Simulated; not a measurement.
# CH7BSSi: one molecule under many settings, part 2 of 2

Gaussian basis; the settings change from run to run. Earlier steps stand in the parts before.

## Step 7: LC-wPBE/cc-pVTZ-DK

Options: a point charge of 1.00 e beside it.

Input file in.yaml:

```yaml
crystal:
  periodic: [false, false, false]
  atoms:
    - {symbol: C, position_ang: [-0.083827, 1.143770, -0.937210]}
    - {symbol: B, position_ang: [-0.251057, -0.249821, -0.248905]}
    - {symbol: Si, position_ang: [0.651547, -0.671659, 1.512005]}
    - {symbol: S, position_ang: [-1.226930, -1.569367, -0.926286]}
    - {symbol: H, position_ang: [0.978389, 1.351951, -1.109580]}
    - {symbol: H, position_ang: [-0.426257, 1.936268, -0.261631]}
    - {symbol: H, position_ang: [-0.613061, 1.251341, -1.887070]}
    - {symbol: H, position_ang: [0.368126, -2.047284, 2.004824]}
    - {symbol: H, position_ang: [0.207108, 0.296728, 2.555743]}
    - {symbol: H, position_ang: [2.129189, -0.522913, 1.373630]}
    - {symbol: H, position_ang: [-1.667829, -0.976214, -2.054819]}
basis:
  gaussian: {orbitals: cc-pVTZ-DK, point_charges: [{charge: 1.00, position_ang: [4.665, -0.717, 0.927]}]}
hamiltonian: {xc: {name: LC-wPBE}}
output: {forces: true}
```

Started as:

```console
> dft run in.yaml --threads 2 --pin off --events-out ev --progress --plain --max-ram 4352MiB
```

Log (excerpt; [...] marks lines left out):

```text
Functional definition: LC-wPBE
  name "LC-wPBE"
  cite "Vydrov & Scuseria, J. Chem. Phys. 125, 234109 (2006) doi:10.1063/1.2409292"
  cite "Heyd & Scuseria, J. Chem. Phys. 120, 7274 (2004) doi:10.1063/1.1668634"
  cite "Ernzerhof & Perdew, J. Chem. Phys. 109, 3313 (1998) doi:10.1063/1.476928"
  cite "Perdew, Burke & Ernzerhof, Phys. Rev. Lett. 77, 3865 (1996) doi:10.1103/PhysRevLett.77.3865"
  parent pbe
[...]
1337 factors; their error is unknown
449 factors; integrals over basis functions are off by at most 2.8e-5 eV
[...]
mean field -20582.95610002 eV, -756.4096850470 hartree, gradient 7.6e-5 eV, S^2 0.000000; 0 other end points of the search recorded, 0 dependent functions left out
[...]
reference -20582.95610003 eV, -756.4096850473 hartree; 24, 24 occupied and 202, 202 virtual orbitals, 1337 factors
Total energy: -20582.95610003 eV, -756.4096850473 hartree
Relativity: scalar
[...]
Atom 1 at    -0.251057    -0.249821    -0.248905 Å, force    -0.093407    -0.120546    -0.334410 eV/Å
Atom 2 at     0.651547    -0.671659     1.512005 Å, force    -0.971932    -0.047306     0.106340 eV/Å
Atom 3 at    -1.226930    -1.569367    -0.926286 Å, force     0.132656     0.188807     0.041648 eV/Å
Atom 4 at     0.978389     1.351951    -1.109580 Å, force    -0.085086     0.018202    -0.020687 eV/Å
Atom 5 at    -0.426257     1.936268    -0.261631 Å, force     0.015712    -0.068764    -0.065634 eV/Å
Atom 6 at    -0.613061     1.251341    -1.887070 Å, force     0.066550    -0.023133     0.120602 eV/Å
Atom 7 at     0.368126    -2.047284     2.004824 Å, force     0.242076     0.073016    -0.036760 eV/Å
Atom 8 at     0.207108     0.296728     2.555743 Å, force     0.267255    -0.056451    -0.065139 eV/Å
Atom 9 at     2.129189    -0.522913     1.373630 Å, force     0.762745    -0.014193    -0.064370 eV/Å
Atom 10 at    -1.667829    -0.976214    -2.054819 Å, force     0.056562    -0.026983     0.176519 eV/Å
Dipole moment:    -0.617590     0.229879    -0.372316 e Å
```

It took 4.8 s on 2 threads of AMD EPYC 7R32, shared host.

Largest force 0.979 eV/Å, dipole 3.64 D.

## Step 8: r2SCAN50/def2-mTZVPP

This run has atoms shaken by 0.03 Å, a grid of angular degree 47, a point charge of 1.00 e beside it.

Input file in.yaml:

```yaml
crystal:
  periodic: [false, false, false]
  atoms:
    - {symbol: C, position_ang: [-0.084331, 1.137976, -0.938926]}
    - {symbol: B, position_ang: [-0.249217, -0.178894, -0.289541]}
    - {symbol: Si, position_ang: [0.688022, -0.634504, 1.556715]}
    - {symbol: S, position_ang: [-1.213662, -1.577626, -0.877390]}
    - {symbol: H, position_ang: [1.042449, 1.327700, -1.129447]}
    - {symbol: H, position_ang: [-0.403126, 1.940660, -0.275753]}
    - {symbol: H, position_ang: [-0.599808, 1.237987, -1.853830]}
    - {symbol: H, position_ang: [0.373367, -2.101517, 2.003925]}
    - {symbol: H, position_ang: [0.223397, 0.288893, 2.627083]}
    - {symbol: H, position_ang: [2.201046, -0.467611, 1.390835]}
    - {symbol: H, position_ang: [-1.655458, -0.995062, -2.056711]}
basis:
  gaussian: {orbitals: def2-mTZVPP, final_grid: {core_spheres: 20, valence_spheres: 16, degree: 47}, point_charges: [{charge: 1.00, position_ang: [4.790, -0.402, 0.979]}]}
hamiltonian: {xc: {name: r2SCAN50}}
output: {forces: true}
```

The command is unchanged.

Log (excerpt; [...] marks lines left out):

```text
Functional definition: r2SCAN50
  name "r2SCAN50"
  cite "Bursch, Neugebauer, Ehlert & Grimme, J. Chem. Phys. 156, 134105 (2022) doi:10.1063/5.0086040"
  cite "Furness, Kaplan, Ning, Perdew & Sun, J. Phys. Chem. Lett. 11, 8208 (2020) doi:10.1021/acs.jpclett.0c02405"
  cite "Furness, Kaplan, Ning, Perdew & Sun, J. Phys. Chem. Lett. 11, 9248 (2020) doi:10.1021/acs.jpclett.0c03077"
  parent r2scan
[...]
1187 factors; integrals over basis functions are off by at most 1.1e-3 eV
[...]
mean field -20538.70845555 eV, -754.7836141049 hartree, gradient 6.6e-5 eV, S^2 0.000000; 0 other end points of the search recorded, 0 dependent functions left out
[...]
reference -20538.70846312 eV, -754.7836143832 hartree; 24, 24 occupied and 103, 103 virtual orbitals, 1187 factors
Total energy: -20538.70846312 eV, -754.7836143832 hartree
[...]
Atom 1 at    -0.249217    -0.178894    -0.289541 Å, force     0.083080    -2.757714     1.966669 eV/Å
Atom 2 at     0.688022    -0.634504     1.556715 Å, force    -0.829071    -0.871832    -0.545594 eV/Å
Atom 3 at    -1.213662    -1.577626    -0.877390 Å, force     0.021313     1.174323    -0.958844 eV/Å
Atom 4 at     1.042449     1.327700    -1.129447 Å, force    -1.911586    -0.223883     0.270915 eV/Å
Atom 5 at    -0.403126     1.940660    -0.275753 Å, force     0.081867     0.002609    -0.018997 eV/Å
Atom 6 at    -0.599808     1.237987    -1.853830 Å, force    -0.442306     0.246010    -1.026951 eV/Å
Atom 7 at     0.373367    -2.101517     2.003925 Å, force     0.552460     1.348732    -0.379238 eV/Å
Atom 8 at     0.223397     0.288893     2.627083 Å, force     0.336838    -0.132931    -0.135820 eV/Å
Atom 9 at     2.201046    -0.467611     1.390835 Å, force    -0.241046    -0.100850     0.158991 eV/Å
Atom 10 at    -1.655458    -0.995062    -2.056711 Å, force     0.262760    -0.595748     0.980480 eV/Å
Dipole moment:    -0.537882     0.268665    -0.394221 e Å
```

Wall time 4.8 s (2 threads of AMD EPYC 7R32, shared host).

Largest force 3.388 eV/Å, dipole 3.45 D.

## Step 9: B3LYP/def2-mTZVPP

Options: D4 dispersion.

Input file in.yaml:

```yaml
crystal:
  periodic: [false, false, false]
  atoms:
    - {symbol: C, position_ang: [-0.083827, 1.143770, -0.937210]}
    - {symbol: B, position_ang: [-0.251057, -0.249821, -0.248905]}
    - {symbol: Si, position_ang: [0.651547, -0.671659, 1.512005]}
    - {symbol: S, position_ang: [-1.226930, -1.569367, -0.926286]}
    - {symbol: H, position_ang: [0.978389, 1.351951, -1.109580]}
    - {symbol: H, position_ang: [-0.426257, 1.936268, -0.261631]}
    - {symbol: H, position_ang: [-0.613061, 1.251341, -1.887070]}
    - {symbol: H, position_ang: [0.368126, -2.047284, 2.004824]}
    - {symbol: H, position_ang: [0.207108, 0.296728, 2.555743]}
    - {symbol: H, position_ang: [2.129189, -0.522913, 1.373630]}
    - {symbol: H, position_ang: [-1.667829, -0.976214, -2.054819]}
basis:
  gaussian: {orbitals: def2-mTZVPP}
hamiltonian: {xc: {name: B3LYP}, dispersion: d4}
```

Same command.

Log (excerpt; [...] marks lines left out):

```text
Functional definition: B3LYP
  name "B3LYP"
  cite "Stephens, Devlin, Chabalowski & Frisch, J. Phys. Chem. 98, 11623 (1994) doi:10.1021/j100096a001"
  cite "Becke, Phys. Rev. A 38, 3098 (1988) doi:10.1103/PhysRevA.38.3098"
  cite "Lee, Yang & Parr, Phys. Rev. B 37, 785 (1988) doi:10.1103/PhysRevB.37.785"
  cite "Vosko, Wilk & Nusair, Can. J. Phys. 58, 1200 (1980) doi:10.1139/p80-159"
[...]
1264 factors; their error is unknown
[...]
mean field -20543.31917923 eV, -754.9530550749 hartree, gradient 2.0e-5 eV, S^2 0.000000; 0 other end points of the search recorded, 0 dependent functions left out
reference -20543.31946256 eV, -754.9530654868 hartree; 24, 24 occupied and 103, 103 virtual orbitals, 1264 factors
Total energy: -20543.70848004 eV, -754.9673616158 hartree
```

Wall time 1.8 s (2 threads of AMD EPYC 7R32, shared host).

## Step 10: CAM-B3LYP/def2-SVP

Set apart from the defaults: atoms shaken by 0.08 Å, D3(BJ) dispersion.

Input file in.yaml:

```yaml
crystal:
  periodic: [false, false, false]
  atoms:
    - {symbol: C, position_ang: [-0.107788, 1.039473, -0.999648]}
    - {symbol: B, position_ang: [-0.131522, -0.274292, -0.116589]}
    - {symbol: Si, position_ang: [0.652445, -0.718315, 1.377047]}
    - {symbol: S, position_ang: [-1.304341, -1.458881, -0.904953]}
    - {symbol: H, position_ang: [1.061275, 1.385003, -1.152837]}
    - {symbol: H, position_ang: [-0.461139, 1.792867, -0.281519]}
    - {symbol: H, position_ang: [-0.613316, 1.261446, -2.020615]}
    - {symbol: H, position_ang: [0.283744, -1.949950, 1.977568]}
    - {symbol: H, position_ang: [0.212512, 0.208156, 2.594932]}
    - {symbol: H, position_ang: [2.083146, -0.376538, 1.276392]}
    - {symbol: H, position_ang: [-1.698622, -0.852953, -2.237802]}
basis:
  gaussian: {orbitals: def2-SVP}
hamiltonian: {xc: {name: CAM-B3LYP}, dispersion: d3bj}
```

Same command.

Log (excerpt; [...] marks lines left out):

```text
Functional definition: CAM-B3LYP
  name "CAM-B3LYP"
  cite "Yanai, Tew & Handy, Chem. Phys. Lett. 393, 51 (2004) doi:10.1016/j.cplett.2004.06.011"
  cite "Iikura, Tsuneda, Yanai & Hirao, J. Chem. Phys. 115, 3540 (2001) doi:10.1063/1.1383587"
  cite "Becke, Phys. Rev. A 38, 3098 (1988) doi:10.1103/PhysRevA.38.3098"
  cite "Lee, Yang & Parr, Phys. Rev. B 37, 785 (1988) doi:10.1103/PhysRevB.37.785"
  cite "Vosko, Wilk & Nusair, Can. J. Phys. 58, 1200 (1980) doi:10.1139/p80-159"
[...]
  # Exact exchange under (alpha + beta erf(omega r))/r, Becke's under what is left of 1/r.
[...]
1119 factors; their error is unknown
355 factors; integrals over basis functions are off by at most 1.6e-5 eV
[...]
mean field -20530.93935945 eV, -754.4981050891 hartree, gradient 2.7e-5 eV, S^2 0.000000; 0 other end points of the search recorded, 0 dependent functions left out
reference -20530.93948537 eV, -754.4981097166 hartree; 24, 24 occupied and 75, 75 virtual orbitals, 1119 factors
Total energy: -20531.15536313 eV, -754.5060430781 hartree
```

Wall time 1.5 s (2 threads of AMD EPYC 7R32, shared host).

## Step 11: The runs in one table

| level | charge | multiplicity | geometry | functions | energy (eV) | time |
| --- | --- | --- | --- | --- | --- | --- |
| LC-wPBE/STO-3G | 0 | 1 | relaxed | 35 | -20301.230 | 1.1 s |
| PBE-QIDH/6-31++G** | 0 | 1 | relaxed | 126 | -20524.699 | 3.4 s |
| revPBE/pcseg-2 | 1 | 2 | relaxed, point charge | 226 | -20526.919 | 16 s |
| CAM-B3LYP/ANO-RCC-VTZP | 0 | 3 | relaxed, point charge | 226 | -20584.783 | 44 s |
| r2SCANh/6-31++G** | 0 | 1 | relaxed | 126 | -20579.184 | 15 s |
| LC-wPBE/cc-pVTZ-DK | 0 | 1 | relaxed, point charge | 226 | -20582.956 | 4.8 s |
| r2SCAN50/def2-mTZVPP | 0 | 1 | shaken, point charge | 127 | -20538.708 | 4.8 s |
| B3LYP/def2-mTZVPP | 0 | 1 | relaxed | 127 | -20543.708 | 1.8 s |
| CAM-B3LYP/def2-SVP | 0 | 1 | shaken | 99 | -20531.155 | 1.5 s |

## Step 12: Outcome

This closing draws on all 2 parts.

| quantity | value |
| --- | --- |
| runs | 9 |
| quickest | LC-wPBE/STO-3G, 1.1 s |
| slowest | CAM-B3LYP/ANO-RCC-VTZP, 44 s |
| spread of total energies, same state and geometry | 278.0 eV |
| dipole, same state and geometry | 1.50 to 1.96 D |

In words: Run time spans a factor of 41, from LC-wPBE/STO-3G to CAM-B3LYP/ANO-RCC-VTZP. The jobs differ in tasks and options as well as level. Total energies at one charge and spin differ by 278 eV between levels, so only differences within one level mean anything. Some of these runs are scalar-relativistic and others not, which shifts the totals of all-electron atoms past neon by eV; core potentials, where a basis has them, take the core out of the total altogether. At the PBE0-D4/def2-TZVP geometry and in the same state, runs without warnings or point charges leave forces up to 1.89 eV/Å (LC-wPBE/STO-3G).
